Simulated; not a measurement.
# CoSi2: substituted relatives

What happens to the structure of CoSi2 under Co → Ni; Co → Fe? Each swap replaces an element on all its sites; cell and atoms are relaxed again.

Computed with an electronic-structure code (DFT PBEsol, scalar-relativistic, plane waves, PAW, unless a step's input says otherwise).

1 further run of the same task is left out (set aside as unsound or not needed).

### Step 1. Starting point

It takes space group Fm-3m (No. 225, cubic). Conventional cell: a = 5.313 Å, b = 5.313 Å, c = 5.313 Å, α = 90.00°, β = 90.00°, γ = 90.00°. Co (site symmetry m-3m) has 8 Si at 2.30 Å as nearest neighbours. Si (site symmetry -43m) has 4 Co at 2.30 Å as nearest neighbours.

Structure file:

```
Co Si
1.0
     0.00000    2.65625    2.65625
     2.65625    0.00000    2.65625
     2.65625    2.65625    0.00000
Co Si
1 2
Direct
  0.00000 0.00000 0.00000
  0.25000 0.25000 0.25000
  0.75000 0.75000 0.75000
```

It is the result of an earlier relaxation at this level (volume 12.49 Å³/atom; gap on the mesh: none (metal)).

### Step 2. The substitution Co → Ni

The start of Si2Ni: fractional positions of relaxed CoSi2, cell scaled by 0.996, a guess from tabulated radii. Atoms that may carry a moment start with parallel spins.

### Step 3. Probe: one point at the start (Si2Ni)

Input file input.yaml:

```yaml
crystal:
  lattice:
    - [0.0, 2.6462019161, 2.6462019161]
    - [2.6462019161, 0.0, 2.6462019161]
    - [2.6462019161, 2.6462019161, 0.0]
  atoms:
    - { symbol: Ni, position: [0.0, 0.0, 0.0], spin: 2.0 }
    - { symbol: Si, position: [0.25, 0.25, 0.25] }
    - { symbol: Si, position: [0.75, 0.75, 0.75] }
basis:
  ecutwfc: 420
kpoints:
  mp_grid: { grid: [6, 6, 6] }
hamiltonian:
  xc: pbesol
scf:
  occupations: { method: gaussian, width: 0.1 }
  lower_state_search: "off"
output:
  forces: true
  stress: true
  eigenvalues: true
  populations: true
magnetization:
  spin_polarized: true
```

Launch:

```console
$ dft run input.yaml --threads 1 --pin off --max-ram 2560MiB --backend cpu --events-out ev --progress --plain --runs-dir out
```

The log of the run, shortened:

```text
[...]
SCF converged after 11 iterations
Magnetization: 0.0000 μB (13.0000 up, 13.0000 down)
Absolute magnetization: 0.0000 μB (∫|ρ↑−ρ↓|, with the PAW one-centre terms)
Spin contamination: 0.0000 ħ² per cell (⟨S²⟩ above its minimum at these occupations)
Per-site moments (μB) at R_I (Å): [(1.5703718144255412e-6, 0.9453172091903338), (2.405046083373174e-7, 0.9453172091903338), (2.405046083413623e-7, 0.9453172091903338)]
Free energy (F): -7049.241721 eV
[...]
E sigma→0 (E₀):  -7049.238611 eV
Entropy (-TS):   -0.006220 eV (-2.073 meV/atom)
Fermi energy:    14.470443 eV
[...]
--- Forces (eV/Å), atoms counted from 1 ---
  atom   1  Ni    -0.00000000     0.00000000    -0.00000000
  atom   2  Si     0.00000000    -0.00000000    -0.00000000
  atom   3  Si    -0.00000000     0.00000000    -0.00000000
[...]
--- Stress (GPa, compression-positive) ---
       10.786019      -0.000000       0.000000
       -0.000000      10.786019       0.000000
        0.000000       0.000000      10.786019
  P = ⅓ Tr σ = 10.7860 GPa (107.860 kbar)
--- Band table (eV; the first three rows and the last of 32) ---
  k-point 0 ↑: bands = ["-90.2435", "-50.7946", "-50.7946", "-50.7946", "-0.1610", "8.6907", "8.6907", "8.6907", "10.4695", "10.4695", "14.5609", "16.1655", "16.1655", "16.1655", "16.4468", "16.4468", "16.4468", "19.1747"]
[...]
--- Löwdin populations: 3 sites ---
  site symbol       q [e]    m [muB]
     0     Ni     17.5002     0.0000
     1     Si      4.0571     0.0000
     2     Si      4.0571     0.0000
  spilling = 0.014833 (of n_electrons = 26.000000)
```

It took 3.2 s on 1 thread of Intel Xeon Platinum 8488C (Sapphire Rapids), shared host; peak memory 0.33 GiB.

Site by site:

| atom | Löwdin electrons |
| --- | --- |
| Ni1 | 17.50 |
| Si2 | 4.06 |
| Si3 | 4.06 |

The Löwdin counts miss 0.39 of the 26 electrons, which the atomic orbitals do not span, so they are no charges.

The probe gives pressure 10.8 GPa, largest force 0.00 eV/Å, gap on this mesh none (metal). Stress or forces are large, so a loose relaxation on a coarse mesh comes first.

### Step 4. A loose first relaxation (Si2Ni)

Input file input.yaml:

```yaml
crystal:
  lattice:
    - [0.0, 2.6462019161, 2.6462019161]
    - [2.6462019161, 0.0, 2.6462019161]
    - [2.6462019161, 2.6462019161, 0.0]
  atoms:
    - { symbol: Ni, position: [0.0, 0.0, 0.0] }
    - { symbol: Si, position: [0.25, 0.25, 0.25] }
    - { symbol: Si, position: [0.75, 0.75, 0.75] }
basis:
  ecutwfc: 420
kpoints:
  mp_grid: { grid: [6, 6, 6] }
hamiltonian:
  xc: pbesol
scf:
  occupations: { method: gaussian, width: 0.1 }
output:
  forces: true
  stress: true
  eigenvalues: true
relax:
  adjacent_minimum: "off"
  f_tol: 0.05
  max_steps: 60
  cell: { stress_tol: 0.5 }
```

Launch:

```console
$ dft run input.yaml --threads 1 --pin off --max-ram 2560MiB --backend cpu --events-out ev --progress --plain --runs-dir out
```

The log of the run:

```text
Warning: RAYON_NUM_THREADS=1 ignored (pool sized by the plan → 1); use --threads N
Engine: dft, x86_64-unknown-linux-gnu
Pseudopotentials: kind: paw
Pseudopotential: Ni, paw, valence charge 18, recommended cutoff 420 eV (normal), Ni.paw
Pseudopotential: Si, paw, valence charge 4, recommended cutoff 420 eV (normal), Si.paw
Functional definition: PBEsol
  exchange = pbesol_x
  correlation = pbesol_c
Crystal: 3 atoms, lattice volume = 37.059 Å³
Basis set: ecut = 420 eV, 725 PW (Γ), exchange–correlation on 54×54×54 points (8 copies of the dense FFT grid, shifted against one another)
Bands: 17, of which v1, the nominal top of the filled ones, is band 13 counted from 1 (12 counted from 0)
Symmetry: 48 space group operations
Space group: Fm-3m (ITA 225), of the structure as read, at distance tolerance 3.3e-5 Å
k-points: 16 of 216
Non-local potential: Ni, projectors of the file, l = 0: 3, l = 1: 2, l = 2: 3, l = 3: 1
Non-local potential: Si, projectors of the file, l = 0: 2, l = 1: 2, l = 2: 2
PAW form: soft (Blöchl's): semilocal exchange-correlation on the pseudo side does not see the compensation charge
PAW frozen core: Ni, regenerated for the run's functional, and the local potential with it (the file was generated under x = pbe(κ = 0.804, μ = 0.2195149727645171), c = pbe(β = 0.06672455060314922))
PAW frozen core: Si, regenerated for the run's functional, and the local potential with it (the file was generated under x = pbe(κ = 0.804, μ = 0.2195149727645171), c = pbe(β = 0.06672455060314922))
PAW one-centre angular grid: Ni, 590 points (default); XC on 64 Gauss nodes
PAW one-centre angular grid: Si, 110 points (default); XC on 64 Gauss nodes
Initial density: superposition of atomic densities (neutral atoms: chi_scale 0, normalization atom), corrected by the library's trained network
Initial wavefunctions: pseudopotential atomic-orbital guess
Functional: x = pbesol(κ = 0.804, μ = 0.12345679012345678), c = pbesol(β = 0.046)
SCF iter   1: F=—  HF=-7049.252713 eV  |F-HF|=—  |Δ(HF+E_count)|=         —  Δρ=2.06e-2  dr2=9.53e-2  ethr=1.77e-3  ⟨swp⟩=5.0  Hψ=1378  notcnv=0
preconditioner: auto → Kerker (q_TF=auto, 2.572 Å⁻¹)  [metal: Δε(μ)=0.108 eV  Ē_g=8.674 eV  σ=0.100 eV  W_gap=0.49  n_scr=14 (ndim 8)  ℏωp=25.9 eV  f_vac=0.000  D(μ)=1.53/eV (n_scr^D=14)]
SCF iter   2: F=—  HF=-7049.242379 eV  |F-HF|=—  |Δ(HF+E_count)|=   1.03e-2  Δρ=4.40e-3  dr2=5.20e-3  ethr=3.67e-4  ⟨swp⟩=2.0  Hψ=459  notcnv=0
SCF iter   3: F=—  HF=-7049.241821 eV  |F-HF|=—  |Δ(HF+E_count)|=   5.58e-4  Δρ=1.38e-3  dr2=6.44e-4  ethr=2.00e-5  ⟨swp⟩=1.0  Hψ=272  notcnv=0
SCF iter   4: F=—  HF=-7049.241716 eV  |F-HF|=—  |Δ(HF+E_count)|=   1.06e-4  Δρ=1.94e-4  dr2=7.41e-6  ethr=2.48e-6  ⟨swp⟩=2.3  Hψ=348  notcnv=0
SCF iter   5: F=—  HF=-7049.241721 eV  |F-HF|=—  |Δ(HF+E_count)|=   5.08e-6  Δρ=4.15e-5  dr2=7.47e-7  ethr=2.85e-8  ⟨swp⟩=2.1  Hψ=456  notcnv=0
SCF iter   6: F=-7049.241721 eV  HF=-7049.241721 eV  |F-HF|=1.17e-8  |Δ(HF+E_count)|=   1.44e-7  Δρ=1.28e-5  dr2=7.97e-8  ethr=3.85e-10  ⟨swp⟩=5.5  Hψ=1284  notcnv=0
SCF 1 converged in 6 iterations: F = -7049.241721 eV  dr2 = 7.97e-8
relax step   1: F+E_penalty+E_count = -7049.24172106 eV  Δ(F+E_penalty+E_count) = +0.000e0 eV  max|allowed force component| = 2.776e-17 eV/Å  Δτ_max = 0.0000 Å  P = +10.786 GPa  Ω = 37.059 Å³  (6 SCF iters, dr2 threshold 1.00e-7 eV, accepted)
Crystal: 3 atoms, lattice volume = 38.217 Å³
Initial density: handed on by an earlier stage of this run
Initial wavefunctions: those handed on with the density
iter 1 solved again at ethr=2.04e-5 eV; its pass at ethr=3.10e-3 eV (dr2=5.31e-3 eV) is discarded
SCF iter   1: F=—  HF=-7049.298141 eV  |F-HF|=—  |Δ(HF+E_count)|=         —  Δρ=4.71e-3  dr2=5.35e-3  ethr=2.04e-5  ⟨swp⟩=1.0  Hψ=1650  notcnv=0
preconditioner: auto → none  [insulator: Δε(μ)=0.281 eV  Ē_g=8.491 eV  σ=0.100 eV  W_gap=0.67  n_scr=14 (ndim 8)  ℏωp=25.5 eV  f_vac=0.002  D(μ)=1.35/eV (n_scr^D=14)  ε∞_Penn≈10.0]
SCF iter   2: F=—  HF=-7049.297161 eV  |F-HF|=—  |Δ(HF+E_count)|=   9.80e-4  Δρ=8.65e-4  dr2=2.67e-4  ethr=2.04e-5  ⟨swp⟩=2.6  Hψ=375  notcnv=0
SCF iter   3: F=—  HF=-7049.297060 eV  |F-HF|=—  |Δ(HF+E_count)|=   1.00e-4  Δρ=3.10e-4  dr2=3.62e-5  ethr=1.03e-6  ⟨swp⟩=2.1  Hψ=459  notcnv=0
SCF iter   4: F=—  HF=-7049.297051 eV  |F-HF|=—  |Δ(HF+E_count)|=   8.97e-6  Δρ=7.73e-5  dr2=1.18e-6  ethr=1.39e-7  ⟨swp⟩=2.5  Hψ=424  notcnv=0
iter 5 did not close the SCF: its close was put off for the readings that it lacked (scf_convergence_deferred on its scf_iter line)
SCF iter   5: F=-7049.297052 eV  HF=-7049.297052 eV  |F-HF|=1.73e-11  |Δ(HF+E_count)|=   1.56e-7  Δρ=2.75e-6  dr2=2.07e-9  ethr=4.52e-9  ⟨swp⟩=2.4  Hψ=402  notcnv=0
SCF iter   6: F=-7049.297052 eV  HF=-7049.297052 eV  |F-HF|=2.00e-11  |Δ(HF+E_count)|=   1.05e-9  Δρ=1.92e-7  dr2=1.59e-11  ethr=7.98e-12  ⟨swp⟩=1.9  Hψ=868  notcnv=0
SCF 2 converged in 6 iterations: F = -7049.297052 eV  dr2 = 1.59e-11
relax step   2: F+E_penalty+E_count = -7049.29705159 eV  Δ(F+E_penalty+E_count) = -5.533e-2 eV  max|allowed force component| = 6.168e-17 eV/Å  Δτ_max = 0.0000 Å  P = +4.816 GPa  Ω = 38.217 Å³  energy of the carried Pulay correction = -4.759e-4 eV  (6 SCF iters, dr2 threshold 3.00e-7 eV, accepted)
Crystal: 3 atoms, lattice volume = 39.205 Å³
Basis set: ecut = 420 eV, 749 PW (Γ), exchange–correlation on 54×54×54 points (8 copies of the dense FFT grid, shifted against one another)
iter 1 solved again at ethr=2.07e-5 eV; its pass at ethr=3.10e-3 eV (dr2=5.39e-3 eV) is discarded
SCF iter   1: F=—  HF=-7049.313090 eV  |F-HF|=—  |Δ(HF+E_count)|=         —  Δρ=4.82e-3  dr2=5.63e-3  ethr=2.07e-5  ⟨swp⟩=1.2  Hψ=1580  notcnv=0
preconditioner: auto → none  [insulator: Δε(μ)=0.318 eV  Ē_g=8.307 eV  σ=0.100 eV  W_gap=0.65  n_scr=14 (ndim 8)  ℏωp=25.2 eV  f_vac=0.002  D(μ)=1.36/eV (n_scr^D=14)  ε∞_Penn≈10.2]
SCF iter   2: F=—  HF=-7049.312221 eV  |F-HF|=—  |Δ(HF+E_count)|=   8.69e-4  Δρ=6.71e-4  dr2=1.64e-4  ethr=2.07e-5  ⟨swp⟩=2.3  Hψ=341  notcnv=0
SCF iter   3: F=—  HF=-7049.312151 eV  |F-HF|=—  |Δ(HF+E_count)|=   6.99e-5  Δρ=2.75e-4  dr2=2.84e-5  ethr=6.29e-7  ⟨swp⟩=2.4  Hψ=432  notcnv=0
SCF iter   4: F=—  HF=-7049.312144 eV  |F-HF|=—  |Δ(HF+E_count)|=   7.41e-6  Δρ=6.76e-5  dr2=9.54e-7  ethr=1.09e-7  ⟨swp⟩=2.4  Hψ=437  notcnv=0
iter 5 did not close the SCF: its close was put off for the readings that it lacked (scf_convergence_deferred on its scf_iter line)
SCF iter   5: F=-7049.312144 eV  HF=-7049.312144 eV  |F-HF|=4.11e-10  |Δ(HF+E_count)|=   9.84e-8  Δρ=2.15e-6  dr2=1.74e-9  ethr=3.67e-9  ⟨swp⟩=2.5  Hψ=392  notcnv=0
SCF iter   6: F=-7049.312144 eV  HF=-7049.312144 eV  |F-HF|=1.82e-11  |Δ(HF+E_count)|=   1.71e-9  Δρ=2.43e-7  dr2=1.96e-11  ethr=6.70e-12  ⟨swp⟩=2.0  Hψ=851  notcnv=0
SCF 3 converged in 6 iterations: F = -7049.312144 eV  dr2 = 1.96e-11
relax step   3: F+E_penalty+E_count = -7049.31214407 eV  Δ(F+E_penalty+E_count) = -1.509e-2 eV  max|allowed force component| = 1.126e-16 eV/Å  Δτ_max = 0.0000 Å  P = +0.309 GPa  Ω = 39.205 Å³  energy of the carried Pulay correction = -8.707e-4 eV  (6 SCF iters, dr2 threshold 3.00e-7 eV, accepted)
Initial wavefunctions: pseudopotential atomic-orbital guess (no wavefunctions were taken with the density)
iter 1 solved again at ethr=3.97e-7 eV; its pass at ethr=3.10e-3 eV (dr2=1.03e-4 eV) is discarded
SCF iter   1: F=—  HF=-7049.312916 eV  |F-HF|=—  |Δ(HF+E_count)|=         —  Δρ=6.90e-4  dr2=4.41e-6  ethr=3.97e-7  ⟨swp⟩=3.0  Hψ=2077  notcnv=0
preconditioner: auto → none  [insulator: Δε(μ)=0.317 eV  Ē_g=8.304 eV  σ=0.100 eV  W_gap=0.69  n_scr=14 (ndim 8)  ℏωp=25.2 eV  f_vac=0.000  D(μ)=1.36/eV (n_scr^D=14)  ε∞_Penn≈10.2]
SCF iter   2: F=—  HF=-7049.313151 eV  |F-HF|=—  |Δ(HF+E_count)|=   2.35e-4  Δρ=3.47e-4  dr2=1.36e-6  ethr=1.70e-8  ⟨swp⟩=2.0  Hψ=327  notcnv=0
SCF iter   3: F=—  HF=-7049.313222 eV  |F-HF|=—  |Δ(HF+E_count)|=   7.06e-5  Δρ=2.40e-5  dr2=1.21e-7  ethr=5.24e-9  ⟨swp⟩=2.0  Hψ=300  notcnv=0
iter 4 did not close the SCF: its close was put off for the readings that it lacked (scf_convergence_deferred on its scf_iter line)
SCF iter   4: F=-7049.313222 eV  HF=-7049.313222 eV  |F-HF|=1.52e-9  |Δ(HF+E_count)|=   8.43e-9  Δρ=1.89e-6  dr2=3.44e-10  ethr=4.65e-10  ⟨swp⟩=2.4  Hψ=417  notcnv=0
iter 5 did not close the SCF: its close was put off for the readings that it lacked (scf_convergence_deferred on its scf_iter line)
SCF iter   5: F=-7049.313222 eV  HF=-7049.313222 eV  |F-HF|=7.28e-12  |Δ(HF+E_count)|=   1.53e-9  Δρ=5.24e-7  dr2=8.75e-11  ethr=1.32e-12  ⟨swp⟩=2.0  Hψ=467  notcnv=0
SCF iter   6: F=-7049.313222 eV  HF=-7049.313222 eV  |F-HF|=3.64e-12  |Δ(HF+E_count)|=  5.09e-11  Δρ=6.69e-8  dr2=5.71e-13  ethr=1.00e-12  ⟨swp⟩=2.1  Hψ=820  notcnv=0
SCF 4 converged in 6 iterations: F = -7049.313222 eV  dr2 = 5.71e-13
relax step   4: F+E_penalty+E_count = -7049.31322184 eV  Δ(F+E_penalty+E_count) = -1.078e-3 eV  max|allowed force component| = 1.619e-16 eV/Å  Δτ_max = 0.0000 Å  P = +0.342 GPa  Ω = 39.205 Å³  stress off target by 3.42e-1 GPa  SCF on the basis re-selected at this cell (its energy is not comparable with the rows above)  (6 SCF iters)
basis re-selected at this cell: Δ(F+E_penalty+E_count) = -1.078e-3 eV, ΔP = +0.033 GPa vs the last step (what re-selecting the basis moved, of the pressure what is left beyond the Pulay correction that the steps carried, after the strain that the cell walked since its last selection, with what the two solves' SCF thresholds leave and, on support functions, any second-order correction that the steps lacked; it is no measure of the basis error at this ecutwfc). This SCF's stress stands 3.42e-1 GPa from its target on what of the cell is left free (relax.cell.stress_tol is 5.00e-1 GPa) and its largest allowed force component is 1.62e-16 eV/Å (relax.f_tol is 5.00e-2 eV/Å): within both
SCF converged after 6 iterations
Free energy (F): -7049.313222 eV
Harris-Foulkes:  -7049.313222 eV  (|F-HF|=3.64e-12)
Internal energy: -7049.306403 eV  (E = F + TS)
E sigma→0 (E₀):  -7049.309813 eV
Entropy (-TS):   -0.006819 eV (-2.273 meV/atom)
Fermi energy:    13.380404 eV
--- Per-component energies (eV) ---
  E_band       = -342.555284
  E_kinetic    = 371.554150
  E_local      = -4897.200152  (includes V_loc(G=0)·N_el)
  E_nonlocal   = 681.114006
  E_hartree    = 2116.683289
  E_xc         = -198.515808
  E_vxc        = -209.243729  (∫ρ·V_xc dr)
  E_paw        = -2589.081831  (= ΣΔE_a)
  E_vpaw       = -522.146571  (= ΣTr[D̂ρ^β])
  E_aug_tail   = 0.000450  (compensation charges beyond the density's cutoff)
  E_ewald      = -2534.120917
  E_core_change = 0.260410  (= ΣΔE_core)
  E_smearing   = -0.006819  (= −TS)
  E_closure    = 0.000000  (closes the sum)
  Σ components = -7049.313222   (vs F -7049.313222, Δ=0.00e0)
--- Forces (eV/Å), atoms counted from 1 ---
  atom   1  Ni    -0.00000000     0.00000000    -0.00000000
  atom   2  Si     0.00000000     0.00000000     0.00000000
  atom   3  Si    -0.00000000    -0.00000000    -0.00000000
  max |Σ_I F_I| component: 3.70e-17 eV/Å
--- Stress (GPa, compression-positive) ---
        0.341934      -0.000000      -0.000000
       -0.000000       0.341934      -0.000000
       -0.000000      -0.000000       0.341934
  P = ⅓ Tr σ = 0.3419 GPa (3.419 kbar)
--- Band table (eV; the first three rows and the last of 16) ---
  k-point 0: bands = ["-91.0133", "-51.5600", "-51.5600", "-51.5600", "-0.6300", "8.0519", "8.0519", "8.0519", "9.7730", "9.7730", "13.0837", "15.0645", "15.0645", "15.0645", "15.5294", "15.5294", "15.5294"]
  k-point 1: bands = ["-91.0134", "-51.5602", "-51.5600", "-51.5600", "-0.2168", "7.2558", "8.1758", "8.1758", "9.7096", "9.7096", "11.8805", "13.8368", "13.8368", "14.0449", "16.2571", "16.2571", "17.2697"]
  k-point 2: bands = ["-91.0134", "-51.5607", "-51.5601", "-51.5601", "0.9912", "5.2689", "8.4009", "8.4009", "9.7475", "9.7475", "10.0892", "12.5405", "12.5405", "14.7817", "15.4278", "15.4278", "16.3214"]
  k-point 15: bands = ["-91.0134", "-51.5608", "-51.5605", "-51.5603", "3.8437", "4.9968", "5.6783", "7.1779", "9.3243", "9.6402", "9.6771", "10.1097", "10.7506", "14.1322", "16.3249", "17.3758", "20.4927"]
--- Relaxed structure (3 steps of the walk, 3 accepted, 1 SCFs on fresh bases) ---
  F+E_penalty+E_count = -7049.31322184 eV   max|allowed force component| = 1.619e-16 eV/Å   (the final SCF, on the basis selected at the relaxed cell)
  cell:  # Å, volume = 39.2048 Å³
    - [6.878752244409047e-34, 2.696309953519447, 2.696309953519447]
    - [2.696309953519447, 7.6430580493433856e-34, 2.696309953519447]
    - [2.696309953519447, 2.696309953519447, 5.35014063454037e-34]
  atoms:
    - { symbol: Ni, position: [-3.785618381033475e-34, 3.578394944955541e-34, 1.8397397739601933e-34] }
    - { symbol: Si, position: [0.24999999999999997, 0.24999999999999997, 0.24999999999999997] }
    - { symbol: Si, position: [0.7499999999999999, 0.7499999999999999, 0.7499999999999999] }
```

Wall time 4.7 s (1 thread of Intel Xeon Platinum 8488C (Sapphire Rapids), shared host); peak memory 0.34 GiB.

Relaxation path:

| step | energy from step 1 (eV/cell) | largest force component (eV/Å) | pressure (GPa) | volume (Å³) |
| --- | --- | --- | --- | --- |
| 1 | 0.0000 | 0.0000 | 10.79 | 37.06 |
| 2 | -0.0553 | 0.0000 | 4.82 | 38.22 |
| 3 | -0.0704 | 0.0000 | 0.31 | 39.20 |
| 4 | -0.0715 | 0.0000 | 0.34 | 39.20 |

Step 1 is the start. Step 4 repeats the geometry before it on a plane-wave basis chosen anew for that cell, so its energy need not be comparable with the rows above.

Lengths and angles in the start's conventional setting:

|  | before | after | change |
| --- | --- | --- | --- |
| a (Å) | 5.292 | 5.393 | +1.9 % |
| b (Å) | 5.292 | 5.393 | +1.9 % |
| c (Å) | 5.292 | 5.393 | +1.9 % |
| volume (Å³/atom) | 12.35 | 13.07 | +5.8 % |
| shortest distance (Å) | 2.292 | 2.335 | +1.9 % |
| space group (0.01 Å) | Fm-3m | Fm-3m | same |

Forces and stress were held to the start's 48 operations: a distortion of lower symmetry was not tested.

### Step 5. Full relaxation (Si2Ni)

Input file input.yaml:

```yaml
crystal:
  lattice:
    - [0.0, 2.6963099535, 2.6963099535]
    - [2.6963099535, 0.0, 2.6963099535]
    - [2.6963099535, 2.6963099535, 0.0]
  atoms:
    - { symbol: Ni, position: [0.0, 0.0, 0.0] }
    - { symbol: Si, position: [0.25, 0.25, 0.25] }
    - { symbol: Si, position: [0.75, 0.75, 0.75] }
basis:
  ecutwfc: 420
kpoints:
  mp_grid: { grid: [14, 14, 14] }
hamiltonian:
  xc: pbesol
scf:
  occupations: { method: gaussian, width: 0.1 }
output:
  forces: true
  stress: true
  eigenvalues: true
relax:
  adjacent_minimum: "off"
  f_tol: 0.01
  max_steps: 60
  cell: { stress_tol: 0.1 }
```

Launch:

```console
$ dft run input.yaml --threads 1 --pin off --max-ram 2560MiB --backend cpu --events-out ev --progress --plain --runs-dir out
```

The log of the run, shortened:

```text
Warning: RAYON_NUM_THREADS=1 ignored (pool sized by the plan → 1); use --threads N
[...]
[... 4 set-up lines as earlier in the session ...]
[...]
Crystal: 3 atoms, lattice volume = 39.205 Å³
Basis set: ecut = 420 eV, 749 PW (Γ), exchange–correlation on 54×54×54 points (8 copies of the dense FFT grid, shifted against one another)
Bands: 17, of which v1, the nominal top of the filled ones, is band 13 counted from 1 (12 counted from 0)
[... 1 set-up line as earlier in the session ...]
Space group: Fm-3m (ITA 225), of the structure as read, at distance tolerance 3.4e-5 Å
k-points: 104 of 2744
[...]
SCF iter   1: F=—  HF=-7049.330860 eV  |F-HF|=—  |Δ(HF+E_count)|=         —  Δρ=2.23e-2  dr2=1.20e-1  ethr=1.77e-3  ⟨swp⟩=5.1  Hψ=9033  notcnv=0
[...]
        0.000000      -0.000000      -0.048619
  P = ⅓ Tr σ = -0.0486 GPa (-0.486 kbar)
--- Band table (eV; the first three rows and the last of 104) ---
  k-point 0: bands = ["-91.0268", "-51.5724", "-51.5724", "-51.5724", "-0.6266", "8.0483", "8.0483", "8.0483", "9.7672", "9.7672", "13.0926", "15.0638", "15.0638", "15.0638", "15.5357", "15.5357", "15.5357"]
[...]
--- Relaxed structure (2 steps of the walk, 2 accepted, 1 SCFs on fresh bases) ---
  F+E_penalty+E_count = -7049.31742636 eV   max|allowed force component| = 1.264e-16 eV/Å   (the final SCF, on the basis selected at the relaxed cell)
  cell:  # Å, volume = 39.1903 Å³
    - [5.374025190944568e-36, 2.695976727052789, 2.695976727052789]
    - [2.695976727052789, 1.9107645123358462e-35, 2.695976727052789]
    - [2.695976727052789, 2.695976727052789, 4.358931543766149e-35]
  atoms:
    - { symbol: Ni, position: [-1.4260870220175623e-35, 1.5252930757231319e-35, 1.5252930757231319e-35] }
    - { symbol: Si, position: [0.24999999999999997, 0.24999999999999997, 0.24999999999999997] }
    - { symbol: Si, position: [0.7500000000000001, 0.7500000000000001, 0.7500000000000001] }
```

It took 10 s on 1 thread of Intel Xeon Platinum 8488C (Sapphire Rapids), shared host; peak memory 0.42 GiB.

Relaxation path:

```csv
step,E - E(step 1) (eV/cell),largest force component (eV/Å),pressure (GPa),volume (Å³)
1,0.0000,0.0000,-0.11,39.20
2,0.0000,0.0000,-0.05,39.19
3,0.0000,0.0000,-0.05,39.19
```

Step 1 is the start. Step 3 repeats the geometry before it on a plane-wave basis chosen anew for that cell, so its energy need not be comparable with the rows above.

Lengths and angles in the start's conventional setting:

|  | before | after | change |
| --- | --- | --- | --- |
| a (Å) | 5.393 | 5.392 | 0.0 % |
| b (Å) | 5.393 | 5.392 | 0.0 % |
| c (Å) | 5.393 | 5.392 | 0.0 % |
| volume (Å³/atom) | 13.07 | 13.06 | 0.0 % |
| shortest distance (Å) | 2.335 | 2.335 | 0.0 % |
| space group (0.01 Å) | Fm-3m | Fm-3m | same |

The run keeps the 48 symmetry operations of the start, so it could not have lowered the symmetry.

### Step 6. Swap Co → Fe

The start of FeSi2: fractional positions of relaxed CoSi2, cell scaled by 1.011, a guess from tabulated radii. Atoms that may carry a moment start with parallel spins.

(Continued in part 2 of 2.)
